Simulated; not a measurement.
**C₃H₉B: a spread of methods and bases**

How do the results and run time of C₃H₉B respond when the settings are drawn wide?

The runs use an electronic-structure code, Gaussian basis; the settings change from run to run.

1 further run of the same task is left out (it didn't finish).

### 1 The relaxed structure

The structure was relaxed beforehand with PBE0-D4 in a triple-zeta def2 set.

SMILES `BCCC`, 13 atoms, charge 0, spin multiplicity 1.

Atoms are counted from 1 here; the program's logs count them from 0.

Bond lengths: B1–C2 1.549 Å, B1–H5 1.199 Å, B1–H6 1.200 Å, C2–C3 1.523 Å, C2–H7 1.099 Å, C2–H8 1.109 Å, C3–C4 1.519 Å, C3–H9 1.095 Å, C3–H10 1.095 Å, C4–H11 1.094 Å, C4–H12 1.094 Å, C4–H13 1.093 Å. Angles: C2–B1–H5 120.0°, C2–B1–H6 121.6°, H5–B1–H6 118.3°, B1–C2–C3 118.7°, B1–C2–H7 110.9°, B1–C2–H8 102.2°, C3–C2–H7 111.3°, C3–C2–H8 109.7°, H7–C2–H8 102.5°, C2–C3–C4 113.4°, C2–C3–H9 109.1°, C2–C3–H10 109.1°, C4–C3–H9 109.8°, C4–C3–H10 109.4°, H9–C3–H10 105.7°, C3–C4–H11 111.1°, C3–C4–H12 111.0°, C3–C4–H13 111.7° and more.

### 2 r2SCANh/aug-cc-pVDZ

in.yaml

```yaml
crystal:
  periodic: [false, false, false]
  atoms:
    - {symbol: B, position_ang: [-1.103058, 1.727720, -0.635853]}
    - {symbol: C, position_ang: [-0.534061, 0.289542, -0.559598]}
    - {symbol: C, position_ang: [0.535439, -0.019635, 0.479932]}
    - {symbol: C, position_ang: [0.902525, -1.491916, 0.548444]}
    - {symbol: H, position_ang: [-1.801937, 2.048204, -1.555672]}
    - {symbol: H, position_ang: [-0.906329, 2.528881, 0.235575]}
    - {symbol: H, position_ang: [-0.237463, -0.067017, -1.555518]}
    - {symbol: H, position_ang: [-1.442913, -0.310389, -0.350769]}
    - {symbol: H, position_ang: [0.191562, 0.322993, 1.461614]}
    - {symbol: H, position_ang: [1.432002, 0.569597, 0.258583]}
    - {symbol: H, position_ang: [1.276385, -1.849357, -0.415478]}
    - {symbol: H, position_ang: [0.031903, -2.101813, 0.807394]}
    - {symbol: H, position_ang: [1.676345, -1.681710, 1.296144]}
basis:
  gaussian: {orbitals: aug-cc-pVDZ}
hamiltonian: {xc: {name: r2SCANh}}
```

Command:

```
$ dft run in.yaml --threads 2 --pin off --events-out ev --progress --plain --max-ram 4352MiB
```

The program printed:

```text
Functional definition: r2SCANh
  name "r2SCANh"
  cite "Bursch, Neugebauer, Ehlert & Grimme, J. Chem. Phys. 156, 134105 (2022) doi:10.1063/5.0086040"
  cite "Furness, Kaplan, Ning, Perdew & Sun, J. Phys. Chem. Lett. 11, 8208 (2020) doi:10.1021/acs.jpclett.0c02405"
  cite "Furness, Kaplan, Ning, Perdew & Sun, J. Phys. Chem. Lett. 11, 9248 (2020) doi:10.1021/acs.jpclett.0c03077"
  parent r2scan
  parameter a = 0.1
  parameter k0 = 0.174
  parameter k1 = 0.065
  parameter a1 = 4.9479
  exchange = (1 - a)*r2scan_x(k0 = k0, k1 = k1, a1 = a1) + a*exact_x
  correlation = r2scan_c
1485 factors; their error is unknown
mean field evaluation 1: about -3918.6608 eV, gradient 7.0e1 eV
mean field evaluation 2: about -3909.8437 eV, gradient 8.9e1 eV
mean field evaluation 4: about -3931.1926 eV, gradient 3.8e0 eV
mean field evaluation 8: about -3931.2316 eV, gradient 4.5e-2 eV
mean field evaluation 16: about -3931.2001 eV, gradient 7.0e-5 eV
mean field -3931.20008248 eV, -144.4689383679 hartree, gradient 7.0e-5 eV, S^2 0.000000; 0 other end points of the search recorded, 0 dependent functions left out
reference -3931.20011529 eV, -144.4689395739 hartree; 16, 16 occupied and 157, 157 virtual orbitals, 1485 factors
Total energy: -3931.20011529 eV, -144.4689395739 hartree
```

Run time: 6.5 s. Hardware: 2 threads of Arm Neoverse V2, shared host.

### 3 RPBE/def2-mTZVPP

in.yaml, as its differences from that of step 2:

```diff
@@ -17,3 +17,4 @@
 basis:
-  gaussian: {orbitals: aug-cc-pVDZ}
-hamiltonian: {xc: {name: r2SCANh}}
+  gaussian: {orbitals: def2-mTZVPP}
+hamiltonian: {xc: {name: RPBE}}
+output: {forces: true}
```

Same command.

The program printed, shortened:

```text
Functional definition: RPBE
  name "RPBE"
  cite "Hammer, Hansen & Nørskov, Phys. Rev. B 59, 7413 (1999) doi:10.1103/PhysRevB.59.7413"
  cite "Perdew, Burke & Ernzerhof, Phys. Rev. Lett. 77, 3865 (1996) doi:10.1103/PhysRevLett.77.3865"
[...]
1248 factors; their error is unknown
[...]
mean field -3935.15249289 eV, -144.6141867714 hartree, gradient 2.8e-5 eV, S^2 0.000000; 0 other end points of the search recorded, 0 dependent functions left out
[...]
reference -3935.15253945 eV, -144.6141884826 hartree; 16, 16 occupied and 105, 105 virtual orbitals, 1248 factors
Total energy: -3935.15253945 eV, -144.6141884826 hartree
Atom 0 at    -1.103058     1.727720    -0.635853 Å, force    -0.076844     0.179538    -0.025269 eV/Å
Atom 1 at    -0.534061     0.289542    -0.559598 Å, force    -0.102364     0.138335    -0.133495 eV/Å
[...]
Atom 3 at     0.902525    -1.491916     0.548444 Å, force     0.073628    -0.227266     0.027211 eV/Å
Atom 4 at    -1.801937     2.048204    -1.555672 Å, force    -0.111398     0.060311    -0.139719 eV/Å
Atom 5 at    -0.906329     2.528881     0.235575 Å, force     0.017678     0.129661     0.119366 eV/Å
Atom 6 at    -0.237463    -0.067017    -1.555518 Å, force     0.056568    -0.115311    -0.276746 eV/Å
Atom 7 at    -1.442913    -0.310389    -0.350769 Å, force    -0.240056    -0.170631     0.028759 eV/Å
Atom 8 at     0.191562     0.322993     1.461614 Å, force    -0.077732     0.096152     0.267843 eV/Å
Atom 9 at     1.432002     0.569597     0.258583 Å, force     0.239529     0.163788    -0.050916 eV/Å
Atom 10 at     1.276385    -1.849357    -0.415478 Å, force     0.110919    -0.120257    -0.244018 eV/Å
Atom 11 at     0.031903    -2.101813     0.807394 Å, force    -0.213702    -0.186424     0.076166 eV/Å
Atom 12 at     1.676345    -1.681710     1.296144 Å, force     0.214318    -0.073609     0.202894 eV/Å
Dipole moment:     0.044420    -0.146885     0.006662 e Å
```

Run time: 1.7 s. Hardware: 2 threads of Arm Neoverse V2, shared host.

Largest force 0.305 eV/Å, dipole 0.74 D.

### 4 wPBEh/6-31G

Set apart from the defaults: charge +1, multiplicity 2, coordinates scaled by 1.25, density fitting with def2-universal-jkfit, a point charge of -1.00 e beside it.

in.yaml

```yaml
crystal:
  periodic: [false, false, false]
  atoms:
    - {symbol: B, position_ang: [-1.378822, 2.159650, -0.794816]}
    - {symbol: C, position_ang: [-0.667576, 0.361928, -0.699497]}
    - {symbol: C, position_ang: [0.669298, -0.024544, 0.599915]}
    - {symbol: C, position_ang: [1.128156, -1.864895, 0.685555]}
    - {symbol: H, position_ang: [-2.252422, 2.560255, -1.944590]}
    - {symbol: H, position_ang: [-1.132911, 3.161101, 0.294469]}
    - {symbol: H, position_ang: [-0.296828, -0.083772, -1.944398]}
    - {symbol: H, position_ang: [-1.803641, -0.387986, -0.438462]}
    - {symbol: H, position_ang: [0.239452, 0.403741, 1.827018]}
    - {symbol: H, position_ang: [1.790003, 0.711996, 0.323228]}
    - {symbol: H, position_ang: [1.595481, -2.311696, -0.519347]}
    - {symbol: H, position_ang: [0.039879, -2.627267, 1.009242]}
    - {symbol: H, position_ang: [2.095431, -2.102137, 1.620180]}
basis:
  gaussian: {orbitals: 6-31G, fitting: {mean_field: def2-universal-jkfit}, point_charges: [{charge: -1.00, position_ang: [5.940, 0.068, -0.511]}]}
total_charge: 1
magnetization: {spin_polarized: true, initial_magnetization: 1}
hamiltonian: {xc: {name: wPBEh}}
output: {forces: true}
```

Launched as before.

The program printed, shortened:

```text
Functional definition: wPBEh
  name "wPBEh"
  cite "Heyd, Scuseria & Ernzerhof, J. Chem. Phys. 118, 8207 (2003) doi:10.1063/1.1564060"
  cite "Krukau, Vydrov, Izmaylov & Scuseria, J. Chem. Phys. 125, 224106 (2006) doi:10.1063/1.2404663"
  cite "Heyd & Scuseria, J. Chem. Phys. 120, 7274 (2004) doi:10.1063/1.1668634"
  cite "Ernzerhof & Perdew, J. Chem. Phys. 109, 3313 (1998) doi:10.1063/1.476928"
  cite "Perdew, Burke & Ernzerhof, Phys. Rev. Lett. 77, 3865 (1996) doi:10.1103/PhysRevLett.77.3865"
  parent pbe
[...]
462 factors; integrals over basis functions are off by at most 1.1e-1 eV
462 factors; integrals over basis functions are off by at most 1.8e-7 eV
[...]
mean field -3910.09353731 eV, -143.6932871397 hartree, gradient 3.5e-6 eV, S^2 0.760038; 7 other end points of the search recorded, 0 dependent functions left out
[...]
Atom 3 at     1.128156    -1.864895     0.685555 Å, force    -0.332226    -3.272486    -1.133234 eV/Å
Atom 4 at    -2.252422     2.560255    -1.944590 Å, force     2.128433    -1.528119     2.432735 eV/Å
Atom 5 at    -1.132911     3.161101     0.294469 Å, force    -0.502090    -2.743137    -2.693861 eV/Å
Atom 6 at    -0.296828    -0.083772    -1.944398 Å, force    -1.027227     1.589022     4.147505 eV/Å
Atom 7 at    -1.803641    -0.387986    -0.438462 Å, force     3.451724     2.472464    -0.747862 eV/Å
Atom 8 at     0.239452     0.403741     1.827018 Å, force     1.278273    -1.608760    -4.124701 eV/Å
Atom 9 at     1.790003     0.711996     0.323228 Å, force    -3.568675    -2.757389     0.768992 eV/Å
Atom 10 at     1.595481    -2.311696    -0.519347 Å, force    -1.566262     1.859495     4.038110 eV/Å
Atom 11 at     0.039879    -2.627267     1.009242 Å, force     3.475266     2.856847    -1.087109 eV/Å
Atom 12 at     2.095431    -2.102137     1.620180 Å, force    -2.935668     1.680472    -2.802491 eV/Å
Dipole moment:     0.157333     0.024289    -0.069660 e Å
```

Wall time 4.1 s (2 threads of Arm Neoverse V2, shared host).

Largest force 4.714 eV/Å, ⟨S²⟩ 0.760.

### 5 wB97/6-31G*

This run has charge +1, multiplicity 2, restricted open-shell orbitals, high accuracy.

in.yaml

```yaml
crystal:
  periodic: [false, false, false]
  atoms:
    - {symbol: B, position_ang: [-1.103058, 1.727720, -0.635853]}
    - {symbol: C, position_ang: [-0.534061, 0.289542, -0.559598]}
    - {symbol: C, position_ang: [0.535439, -0.019635, 0.479932]}
    - {symbol: C, position_ang: [0.902525, -1.491916, 0.548444]}
    - {symbol: H, position_ang: [-1.801937, 2.048204, -1.555672]}
    - {symbol: H, position_ang: [-0.906329, 2.528881, 0.235575]}
    - {symbol: H, position_ang: [-0.237463, -0.067017, -1.555518]}
    - {symbol: H, position_ang: [-1.442913, -0.310389, -0.350769]}
    - {symbol: H, position_ang: [0.191562, 0.322993, 1.461614]}
    - {symbol: H, position_ang: [1.432002, 0.569597, 0.258583]}
    - {symbol: H, position_ang: [1.276385, -1.849357, -0.415478]}
    - {symbol: H, position_ang: [0.031903, -2.101813, 0.807394]}
    - {symbol: H, position_ang: [1.676345, -1.681710, 1.296144]}
basis:
  gaussian: {orbitals: "6-31G*"}
total_charge: 1
magnetization: {spin_polarized: false, initial_magnetization: 1}
hamiltonian: {xc: {name: wB97}}
accuracy: high
```

Same command.

The program printed, shortened:

```text
Functional definition: wB97
  name "wB97"
  cite "Chai & Head-Gordon, J. Chem. Phys. 128, 084106 (2008) doi:10.1063/1.2834918"
  cite "Becke, J. Chem. Phys. 107, 8554 (1997) doi:10.1063/1.475007"
[...]
  # The coefficients of nought are those of the uniform gas.
[...]
      + integral(e_c_pw_opposite_spin*poly(b97_u_opposite, 1, cos1, cos2, cos3, cos4))
1945 factors; integrals over basis functions are off by at most 3.1e-9 eV
550 factors; integrals over basis functions are off by at most 2.6e-9 eV
[...]
mean field -3921.70831849 eV, -144.1201224751 hartree, gradient 2.2e-8 eV, S^2 0.750000; 8 other end points of the search recorded, 0 dependent functions left out
reference -3921.70831774 eV, -144.1201224477 hartree; 16, 15 occupied and 62, 63 virtual orbitals, 1945 factors
Total energy: -3921.70831774 eV, -144.1201224477 hartree
```

It took 39 s on 2 threads of Arm Neoverse V2, shared host; peak memory 0.75 GiB.

(Continued in part 2 of 2.)
